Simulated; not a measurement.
**AsH2 (doublet): from Hartree-Fock to the top rungs at distance As1–H3 = 2.079 Å, cc-pVDZ**

How much of the correlation energy of AsH2 (doublet) does each wave-function method recover here?

The runs use an electronic-structure code, Gaussian basis; cc-pVDZ, core rule «outside noble gas», up to 14 orbitals frozen.

The runs, in order: UHF; CCSD(T) on ROHF; CCSD(T) on UHF; BCCD(T) on ROHF; CISD as a restricted active space (open shells left free, so some higher excitations enter); CCSDT(Q) on ROHF; CCSDT(Q) on UHF; CASSCF and MRCISD+Q, 3 electrons in 3 orbitals; CASSCF and NEVPT2, 3 electrons in 3 orbitals; CASSCF and MRCISD+Q, 7 electrons in 6 orbitals; CASSCF and NEVPT4(SD), 7 electrons in 6 orbitals; CASSCF and NEVPT2, 7 electrons in 6 orbitals; Full CI.

17 further runs of the same task are left out: 13 that didn't finish, 4 set aside as unsound or not needed. Runs told in other sessions of the task aren't counted.

## Step 1: The geometry

The geometry derives from a PBE0/def2-TZVP stationary point (not a proven minimum). One bond is set to the value named and the two fragments are kept rigid. No spin-orbit coupling is included. The filled d shell of As may be among the frozen orbitals whatever the setting's name suggests.

3 atoms, charge 0, spin multiplicity 2.

Atoms are counted from 1 here; the program's logs count them from 0.

Bond lengths: As1–H2 1.526 Å.

In the tables R marks a restricted open-shell determinant and U an unrestricted one; 'pair' is the active space of 3 electrons in 3 orbitals; 'valence' is the active space of 7 electrons in 6 orbitals; energies count from the table's Hartree-Fock row.

## Step 2: UHF

Contents of in.yaml:

```yaml
crystal:
  periodic: [false, false, false]
  atoms:
    - {symbol: As, position_ang: [0.000000, -0.033192, -0.005151]}
    - {symbol: H, position_ang: [0.000000, 1.039413, -1.091046]}
    - {symbol: H, position_ang: [0.000000, 1.427790, 1.473960]}
basis:
  gaussian: {orbitals: cc-pVDZ}
magnetization: {spin_polarized: true, initial_magnetization: 1}
hamiltonian: {xc: hf}
output: {orbitals: {seedname: orbitals}}
```

Run with:

```console
dft run in.yaml --threads 1 --pin off --events-out ev --progress --plain --max-ram 2393MiB
```

Log:

```text
Functional definition: HF
  name "HF"
  cite "Fock, Z. Phys. 61, 126 (1930) doi:10.1007/BF01340294"
  parent pbe
  exchange = exact_x
  correlation = 0
416 factors; integrals over basis functions are off by at most 1.4e-3 eV
mean field evaluation 1: about -60824.0549 eV, gradient 5.4e0 eV
mean field evaluation 2: about -60824.0573 eV, gradient 5.4e0 eV
mean field evaluation 4: about -60824.4134 eV, gradient 6.0e-1 eV
mean field evaluation 8: about -60824.3961 eV, gradient 3.1e-1 eV
mean field evaluation 16: about -60824.5563 eV, gradient 7.0e-4 eV
mean field evaluation 32: about -60824.4286 eV, gradient 4.2e-1 eV
mean field -60824.55630927 eV, -2235.2612160006 hartree, gradient 2.5e-5 eV, S^2 1.078585; 1 other end points of the search recorded, 0 dependent functions left out
reference -60824.55630927 eV, -2235.2612160006 hartree; 18, 17 occupied and 19, 20 virtual orbitals, 416 factors
Total energy: -60824.55630927 eV, -2235.2612160006 hartree
```

Run time: 0.48 s. Hardware: 1 thread of Arm Neoverse V2, shared host.

From the report: ⟨S²⟩ of the determinant 1.079 (pure doublet: 0.75).

## Step 3: CCSD(T) on ROHF

Edit in.yaml of step 2 so:

```diff
@@ -8,4 +8,3 @@
   gaussian: {orbitals: cc-pVDZ}
-magnetization: {spin_polarized: true, initial_magnetization: 1}
-hamiltonian: {xc: hf}
-output: {orbitals: {seedname: orbitals}}
+magnetization: {spin_polarized: false, initial_magnetization: 1}
+correlation: {method: ccsd_t, electrons: outside_noble_gas}
```

The command is unchanged.

Log, shortened:

```text
Functional definition: HF
  name "HF"
  cite "Fock, Z. Phys. 61, 126 (1930) doi:10.1007/BF01340294"
  parent pbe
[...]
416 factors; integrals over basis functions are off by at most 1.4e-3 eV
[...]
mean field -60824.29783416 eV, -2235.2517172156 hartree, gradient 1.8e-6 eV, S^2 0.750000; 2 other end points of the search recorded, 0 dependent functions left out
determinant -60824.29783416 eV, -2235.2517172156 hartree, with singles and doubles -60828.01345314 eV, -2235.3882636946 hartree
determinant -60821.90416830 eV, -2235.1637516176 hartree, with singles and doubles -60825.20137325 eV, -2235.2849216645 hartree
determinant -60821.22421197 eV, -2235.1387636834 hartree, with singles and doubles -60824.66509862 eV, -2235.2652139356 hartree
14 core orbitals not correlated: weight in the atoms' cores, before any rotation towards them, 1.000 or more for the frozen orbitals, at most 0.000 for the correlated occupied ones
reference -60824.29783416 eV, -2235.2517172156 hartree; 4, 3 occupied and 19, 20 virtual orbitals, 416 factors
second order -2.82876334 eV of doubles, -0.06469216 eV of singles
cycle   1  -3.71605591 eV  change   -4.4e-4 eV  update   1.0e-3
[...]
cycle   9  -3.71658283 eV  change    1.1e-6 eV  update   1.2e-6
perturbative correction -0.10358771 eV, -0.0038067783 hartree
Total energy: -60828.11800470 eV, -2235.3921058936 hartree
```

Wall time 1.1 s (1 thread of Arm Neoverse V2, shared host).

From the report: correlation -3.8202 eV; T1 0.026; largest double amplitude 0.18.

## Step 4: CCSD(T) on UHF

Edit in.yaml of step 3 so:

```diff
@@ -8,3 +8,3 @@
   gaussian: {orbitals: cc-pVDZ}
-magnetization: {spin_polarized: false, initial_magnetization: 1}
+magnetization: {spin_polarized: true, initial_magnetization: 1}
 correlation: {method: ccsd_t, electrons: outside_noble_gas}
```

Launched as before.

Log, shortened:

```text
Functional definition: HF
  name "HF"
  cite "Fock, Z. Phys. 61, 126 (1930) doi:10.1007/BF01340294"
  parent pbe
[...]
416 factors; integrals over basis functions are off by at most 1.4e-3 eV
[...]
mean field -60824.55630927 eV, -2235.2612160006 hartree, gradient 2.7e-6 eV, S^2 1.078585; 5 other end points of the search recorded, 0 dependent functions left out
determinant -60824.55630927 eV, -2235.2612160006 hartree, with singles and doubles -60828.00558246 eV, -2235.3879744523 hartree
determinant -60822.05981273 eV, -2235.1694714449 hartree, with singles and doubles -60825.21260630 eV, -2235.2853344715 hartree
determinant -60821.80537630 eV, -2235.1601210786 hartree, with singles and doubles -60824.44186947 eV, -2235.2570104157 hartree
determinant -60821.33901709 eV, -2235.1429826938 hartree, with singles and doubles -60824.67014095 eV, -2235.2653992378 hartree
14 core orbitals not correlated: weight in the atoms' cores, before any rotation towards them, 1.000 or more for the frozen orbitals, at most 0.000 for the correlated occupied ones
reference -60824.55630927 eV, -2235.2612160006 hartree; 4, 3 occupied and 19, 20 virtual orbitals, 416 factors
second order -2.48408388 eV of doubles, -0.00000000 eV of singles
cycle   1  -3.45070285 eV  change   -1.4e-3 eV  update   2.4e-3
[...]
cycle  11  -3.45431657 eV  change   -1.5e-6 eV  update   9.8e-7
perturbative correction -0.10016580 eV, -0.0036810253 hartree
Total energy: -60828.11079164 eV, -2235.3918408185 hartree
```

It took 2.9 s on 1 thread of Arm Neoverse V2, shared host.

From the report: ⟨S²⟩ of the determinant 1.079 (pure doublet: 0.75); correlation -3.5545 eV; T1 0.068; largest double amplitude 0.14.

## Step 5: BCCD(T) on ROHF

Edit in.yaml of step 4 so:

```diff
@@ -8,3 +8,3 @@
   gaussian: {orbitals: cc-pVDZ}
-magnetization: {spin_polarized: true, initial_magnetization: 1}
-correlation: {method: ccsd_t, electrons: outside_noble_gas}
+magnetization: {spin_polarized: false, initial_magnetization: 1}
+correlation: {method: bccd_t, electrons: outside_noble_gas}
```

Same command.

Log, shortened:

```text
Functional definition: HF
  name "HF"
  cite "Fock, Z. Phys. 61, 126 (1930) doi:10.1007/BF01340294"
  parent pbe
[...]
416 factors; integrals over basis functions are off by at most 1.4e-3 eV
[...]
mean field -60824.29783416 eV, -2235.2517172156 hartree, gradient 1.8e-6 eV, S^2 0.750000; 2 other end points of the search recorded, 0 dependent functions left out
determinant -60824.29783416 eV, -2235.2517172156 hartree, with singles and doubles -60828.01345314 eV, -2235.3882636946 hartree
determinant -60821.90416830 eV, -2235.1637516176 hartree, with singles and doubles -60825.20137325 eV, -2235.2849216645 hartree
determinant -60821.22421197 eV, -2235.1387636834 hartree, with singles and doubles -60824.66509862 eV, -2235.2652139356 hartree
14 core orbitals not correlated: weight in the atoms' cores, before any rotation towards them, 1.000 or more for the frozen orbitals, at most 0.000 for the correlated occupied ones
reference -60824.29783416 eV, -2235.2517172156 hartree; 4, 3 occupied and 19, 20 virtual orbitals, 416 factors
second order -2.82876334 eV of doubles, -0.06469216 eV of singles
cycle   1  -3.71624501 eV  change   -6.3e-4 eV  update   7.8e-3
[...]
cycle  11  -3.71498439 eV  change    1.1e-6 eV  update   3.4e-6
perturbative correction -0.10471475 eV, -0.0038481960 hartree
Total energy: -60828.11753330 eV, -2235.3920885699 hartree
```

Run time: 1.2 s. Hardware: 1 thread of Arm Neoverse V2, shared host.

From the report: correlation -3.8197 eV; largest double amplitude 0.17.

## Step 6: CISD as a restricted active space (open shells left free, so some higher excitations enter)

Edit in.yaml of step 5 so:

```diff
@@ -9,2 +9,2 @@
 magnetization: {spin_polarized: false, initial_magnetization: 1}
-correlation: {method: bccd_t, electrons: outside_noble_gas}
+correlation: {active_space: {ras: {orbitals: [3, 1, 19], electrons: 7, max_holes: 2, max_particles: 2}, fixed_orbitals: true}}
```

The command is unchanged.

Log:

```text
Functional definition: HF
  name "HF"
  cite "Fock, Z. Phys. 61, 126 (1930) doi:10.1007/BF01340294"
  parent pbe
  exchange = exact_x
  correlation = 0
416 factors; integrals over basis functions are off by at most 1.4e-3 eV
mean field evaluation 1: about -60824.0358 eV, gradient 6.2e0 eV
mean field evaluation 2: about -60824.0382 eV, gradient 6.2e0 eV
mean field evaluation 4: about -60824.2961 eV, gradient 5.6e-1 eV
mean field evaluation 8: about -60824.2978 eV, gradient 2.1e-4 eV
mean field -60824.29783416 eV, -2235.2517172156 hartree, gradient 1.8e-6 eV, S^2 0.750000; 0 other end points of the search recorded, 0 dependent functions left out
reference -60824.29783416 eV, -2235.2517172156 hartree; 18, 17 occupied and 19, 20 virtual orbitals, 416 factors
state -60827.82124717 eV, -2235.3812002553 hartree
Total energy: -60827.82124717 eV, -2235.3812002553 hartree
```

Wall time 0.54 s (1 thread of Arm Neoverse V2, shared host).

From the report: 4,989 determinants.

## Step 7: CCSDT(Q) on ROHF

Edit in.yaml of step 6 so:

```diff
@@ -9,2 +9,2 @@
 magnetization: {spin_polarized: false, initial_magnetization: 1}
-correlation: {active_space: {ras: {orbitals: [3, 1, 19], electrons: 7, max_holes: 2, max_particles: 2}, fixed_orbitals: true}}
+correlation: {method: ccsdt_q, electrons: outside_noble_gas}
```

The command is unchanged.

Log, shortened:

```text
Functional definition: HF
  name "HF"
  cite "Fock, Z. Phys. 61, 126 (1930) doi:10.1007/BF01340294"
  parent pbe
[...]
703 factors; integrals over basis functions are off by at most 1.3e-7 eV
[...]
mean field -60824.29787504 eV, -2235.2517187178 hartree, gradient 1.2e-6 eV, S^2 0.750000; 2 other end points of the search recorded, 0 dependent functions left out
[...]
determinant -60824.29787504 eV, -2235.2517187178 hartree, with singles and doubles -60828.01349901 eV, -2235.3882653803 hartree
determinant -60821.90422440 eV, -2235.1637536793 hartree, with singles and doubles -60825.20142919 eV, -2235.2849237204 hartree
determinant -60821.22427209 eV, -2235.1387658927 hartree, with singles and doubles -60824.66518048 eV, -2235.2652169439 hartree
14 core orbitals not correlated: weight in the atoms' cores, before any rotation towards them, 1.000 or more for the frozen orbitals, at most 0.000 for the correlated occupied ones
reference -60824.29787504 eV, -2235.2517187178 hartree; 4, 3 occupied and 19, 20 virtual orbitals, 703 factors
second order -2.82879909 eV of doubles, -0.06469180 eV of singles
cycle   1  -3.42622416 eV  change   -5.3e-1 eV  update   7.5e-2
[...]
cycle  17  -3.84305454 eV  change    2.3e-7 eV  update   3.4e-7
perturbative correction -0.00392177 eV, -0.0001441224 hartree
Total energy: -60828.14485134 eV, -2235.3930924894 hartree
```

Run time: 3.8 s. Hardware: 1 thread of Arm Neoverse V2, shared host.

From the report: correlation -3.8470 eV; T1 0.026; largest double amplitude 0.19.

## Step 8: CCSDT(Q) on UHF

Edit in.yaml of step 7 so:

```diff
@@ -8,3 +8,3 @@
   gaussian: {orbitals: cc-pVDZ}
-magnetization: {spin_polarized: false, initial_magnetization: 1}
+magnetization: {spin_polarized: true, initial_magnetization: 1}
 correlation: {method: ccsdt_q, electrons: outside_noble_gas}
```

Launched as before.

Log, shortened:

```text
Functional definition: HF
  name "HF"
  cite "Fock, Z. Phys. 61, 126 (1930) doi:10.1007/BF01340294"
  parent pbe
[...]
703 factors; integrals over basis functions are off by at most 1.3e-7 eV
[...]
mean field -60824.55634733 eV, -2235.2612173994 hartree, gradient 5.3e-6 eV, S^2 1.078586; 5 other end points of the search recorded, 0 dependent functions left out
determinant -60824.55634733 eV, -2235.2612173994 hartree, with singles and doubles -60828.00562808 eV, -2235.3879761288 hartree
determinant -60822.05986444 eV, -2235.1694733454 hartree, with singles and doubles -60825.21266246 eV, -2235.2853365356 hartree
determinant -60821.80543537 eV, -2235.1601232495 hartree, with singles and doubles -60824.44193266 eV, -2235.2570127377 hartree
determinant -60821.33907631 eV, -2235.1429848700 hartree, with singles and doubles -60824.67020390 eV, -2235.2654015511 hartree
14 core orbitals not correlated: weight in the atoms' cores, before any rotation towards them, 1.000 or more for the frozen orbitals, at most 0.000 for the correlated occupied ones
reference -60824.55634733 eV, -2235.2612173994 hartree; 4, 3 occupied and 19, 20 virtual orbitals, 703 factors
second order -2.48410869 eV of doubles, -0.00000000 eV of singles
cycle   1  -2.97172077 eV  change   -4.9e-1 eV  update   7.5e-2
[...]
cycle  20  -3.58632629 eV  change   -3.3e-7 eV  update   1.2e-7
perturbative correction -0.00424653 eV, -0.0001560569 hartree
Total energy: -60828.14692015 eV, -2235.3931685165 hartree
```

Wall time 6.5 s (1 thread of Arm Neoverse V2, shared host).

From the report: ⟨S²⟩ of the determinant 1.079 (pure doublet: 0.75); correlation -3.5906 eV; T1 0.073; largest double amplitude 0.16.

## Step 9: CASSCF and MRCISD+Q, 3 electrons in 3 orbitals

Edit in.yaml of step 8 so:

```diff
@@ -8,3 +8,3 @@
   gaussian: {orbitals: cc-pVDZ}
-magnetization: {spin_polarized: true, initial_magnetization: 1}
-correlation: {method: ccsdt_q, electrons: outside_noble_gas}
+magnetization: {spin_polarized: false, initial_magnetization: 1}
+correlation: {method: fic_mrcisd_q, electrons: outside_noble_gas, active_space: {window: {electrons: 3, orbitals: 3}}}
```

The command is unchanged.

Log, shortened:

```text
Functional definition: HF
  name "HF"
  cite "Fock, Z. Phys. 61, 126 (1930) doi:10.1007/BF01340294"
  parent pbe
[...]
416 factors; integrals over basis functions are off by at most 1.4e-3 eV
[...]
mean field -60824.29783416 eV, -2235.2517172156 hartree, gradient 1.8e-6 eV, S^2 0.750000; 0 other end points of the search recorded, 0 dependent functions left out
reference -60824.29783416 eV, -2235.2517172156 hartree; 18, 17 occupied and 19, 20 virtual orbitals, 416 factors
state -60825.20802728 eV, -2235.2851661958 hartree
contracted CI cycle   1: correlation 0.00000000 eV, 0.0000000000 hartree, residual 1.19e1 eV
contracted CI cycle   2: correlation -2.70529184 eV, -0.0994176413 hartree, residual 1.78e0 eV
contracted CI cycle   3: correlation -2.77517499 eV, -0.1019857998 hartree, residual 4.65e-1 eV
contracted CI cycle   4: correlation -2.78000429 eV, -0.1021632734 hartree, residual 1.54e-1 eV
contracted CI cycle   5: correlation -2.78051411 eV, -0.1021820090 hartree, residual 5.07e-2 eV
contracted CI cycle   6: correlation -2.78057863 eV, -0.1021843801 hartree, residual 1.88e-2 eV
contracted CI cycle   7: correlation -2.78058681 eV, -0.1021846807 hartree, residual 6.82e-3 eV
contracted CI cycle   8: correlation -2.78058798 eV, -0.1021847234 hartree, residual 2.59e-3 eV
contracted CI cycle   9: correlation -2.78058814 eV, -0.1021847294 hartree, residual 8.88e-4 eV
state -60825.20802728 eV, -2235.2851661958 hartree; corrected -60828.16748634 eV, -2235.3939243102 hartree
Total energy: -60828.16748634 eV, -2235.3939243102 hartree
```

Run time: 0.78 s. Hardware: 1 thread of Arm Neoverse V2, shared host.

From the report: 5 determinants; active occupations 1.88, 1.00, 0.12.

## Step 10: CASSCF and NEVPT2, 3 electrons in 3 orbitals

Edit in.yaml of step 9 so:

```diff
@@ -9,2 +9,2 @@
 magnetization: {spin_polarized: false, initial_magnetization: 1}
-correlation: {method: fic_mrcisd_q, electrons: outside_noble_gas, active_space: {window: {electrons: 3, orbitals: 3}}}
+correlation: {method: sc_nevpt2, electrons: outside_noble_gas, active_space: {window: {electrons: 3, orbitals: 3}}}
```

The command is unchanged.

Log:

```text
Functional definition: HF
  name "HF"
  cite "Fock, Z. Phys. 61, 126 (1930) doi:10.1007/BF01340294"
  parent pbe
  exchange = exact_x
  correlation = 0
416 factors; integrals over basis functions are off by at most 1.4e-3 eV
mean field evaluation 1: about -60824.0358 eV, gradient 6.2e0 eV
mean field evaluation 2: about -60824.0382 eV, gradient 6.2e0 eV
mean field evaluation 4: about -60824.2961 eV, gradient 5.6e-1 eV
mean field evaluation 8: about -60824.2978 eV, gradient 2.1e-4 eV
mean field -60824.29783416 eV, -2235.2517172156 hartree, gradient 1.8e-6 eV, S^2 0.750000; 0 other end points of the search recorded, 0 dependent functions left out
reference -60824.29783416 eV, -2235.2517172156 hartree; 18, 17 occupied and 19, 20 virtual orbitals, 416 factors
state -60825.20802728 eV, -2235.2851661958 hartree
state -60825.20802728 eV, -2235.2851661958 hartree; corrected -60827.52904046 eV, -2235.3704618567 hartree
Total energy: -60827.52904046 eV, -2235.3704618567 hartree
```

It took 0.6 s on 1 thread of Arm Neoverse V2, shared host.

From the report: 5 determinants; active occupations 1.88, 1.00, 0.12.

## Step 11: CASSCF and MRCISD+Q, 7 electrons in 6 orbitals

Edit in.yaml of step 10 so:

```diff
@@ -9,2 +9,2 @@
 magnetization: {spin_polarized: false, initial_magnetization: 1}
-correlation: {method: sc_nevpt2, electrons: outside_noble_gas, active_space: {window: {electrons: 3, orbitals: 3}}}
+correlation: {method: fic_mrcisd_q, electrons: outside_noble_gas, active_space: {window: {electrons: 7, orbitals: 6}, shells: [{species: As, l: s, shell: 4}, {species: As, l: p, shell: 4}, {species: H, l: s, shell: 1}]}}
```

Launched as before.

Log, shortened:

```text
Functional definition: HF
  name "HF"
  cite "Fock, Z. Phys. 61, 126 (1930) doi:10.1007/BF01340294"
  parent pbe
[...]
703 factors; integrals over basis functions are off by at most 1.3e-7 eV
[...]
mean field -60824.29787504 eV, -2235.2517187178 hartree, gradient 1.2e-6 eV, S^2 0.750000; 0 other end points of the search recorded, 0 dependent functions left out
reference -60824.29787504 eV, -2235.2517187178 hartree; 18, 17 occupied and 19, 20 virtual orbitals, 703 factors
state -60825.76590134 eV, -2235.3056676893 hartree
contracted CI cycle   1: correlation 0.00000000 eV, 0.0000000000 hartree, residual 1.09e1 eV
contracted CI cycle   2: correlation -2.20592743 eV, -0.0810663378 hartree, residual 2.03e0 eV
contracted CI cycle   3: correlation -2.27932344 eV, -0.0837635915 hartree, residual 3.82e-1 eV
contracted CI cycle   4: correlation -2.28192539 eV, -0.0838592115 hartree, residual 9.09e-2 eV
contracted CI cycle   5: correlation -2.28207270 eV, -0.0838646250 hartree, residual 2.15e-2 eV
contracted CI cycle   6: correlation -2.28208081 eV, -0.0838649231 hartree, residual 4.81e-3 eV
contracted CI cycle   7: correlation -2.28208119 eV, -0.0838649370 hartree, residual 1.04e-3 eV
state -60825.76590134 eV, -2235.3056676893 hartree; corrected -60828.15929853 eV, -2235.3936234138 hartree
Total energy: -60828.15929853 eV, -2235.3936234138 hartree
Checks for a lower state left out: starts, orbital_swaps
```

Wall time 1.2 s (1 thread of Arm Neoverse V2, shared host).

From the report: 150 determinants; active occupations 1.99, 1.97, 1.88, 1.00, 0.12, 0.03.

## Step 12: CASSCF and NEVPT4(SD), 7 electrons in 6 orbitals

Contents of in.yaml:

```yaml
crystal:
  periodic: [false, false, false]
  atoms:
    - {symbol: As, position_ang: [0.000000, -0.033192, -0.005151]}
    - {symbol: H, position_ang: [0.000000, 1.039413, -1.091046]}
    - {symbol: H, position_ang: [0.000000, 1.427790, 1.473960]}
basis:
  gaussian: {orbitals: cc-pVDZ}
magnetization: {spin_polarized: false, initial_magnetization: 1}
correlation: {method: fic_nevpt4_sd, electrons: outside_noble_gas, active_space: {window: {electrons: 7, orbitals: 6}, shells: [{species: As, l: s, shell: 4}, {species: As, l: p, shell: 4}, {species: H, l: s, shell: 1}]}}
```

Same command.

Log:

```text
Functional definition: HF
  name "HF"
  cite "Fock, Z. Phys. 61, 126 (1930) doi:10.1007/BF01340294"
  parent pbe
  exchange = exact_x
  correlation = 0
703 factors; integrals over basis functions are off by at most 1.3e-7 eV
mean field evaluation 1: about -60824.0266 eV, gradient 6.2e0 eV
mean field evaluation 2: about -60824.0373 eV, gradient 6.3e0 eV
mean field evaluation 4: about -60824.2961 eV, gradient 5.5e-1 eV
mean field evaluation 8: about -60824.2979 eV, gradient 2.3e-4 eV
mean field -60824.29787504 eV, -2235.2517187178 hartree, gradient 1.2e-6 eV, S^2 0.750000; 0 other end points of the search recorded, 0 dependent functions left out
reference -60824.29787504 eV, -2235.2517187178 hartree; 18, 17 occupied and 19, 20 virtual orbitals, 703 factors
state -60825.76590134 eV, -2235.3056676893 hartree
state -60825.76590134 eV, -2235.3056676893 hartree; corrected -60828.10377998 eV, -2235.3915831446 hartree
Total energy: -60828.10377998 eV, -2235.3915831446 hartree
Checks for a lower state left out: starts, orbital_swaps
```

Wall time 1.1 s (1 thread of Arm Neoverse V2, shared host).

From the report: 150 determinants; active occupations 1.99, 1.97, 1.88, 1.00, 0.12, 0.03.

(Continued in part 2 of 2.)
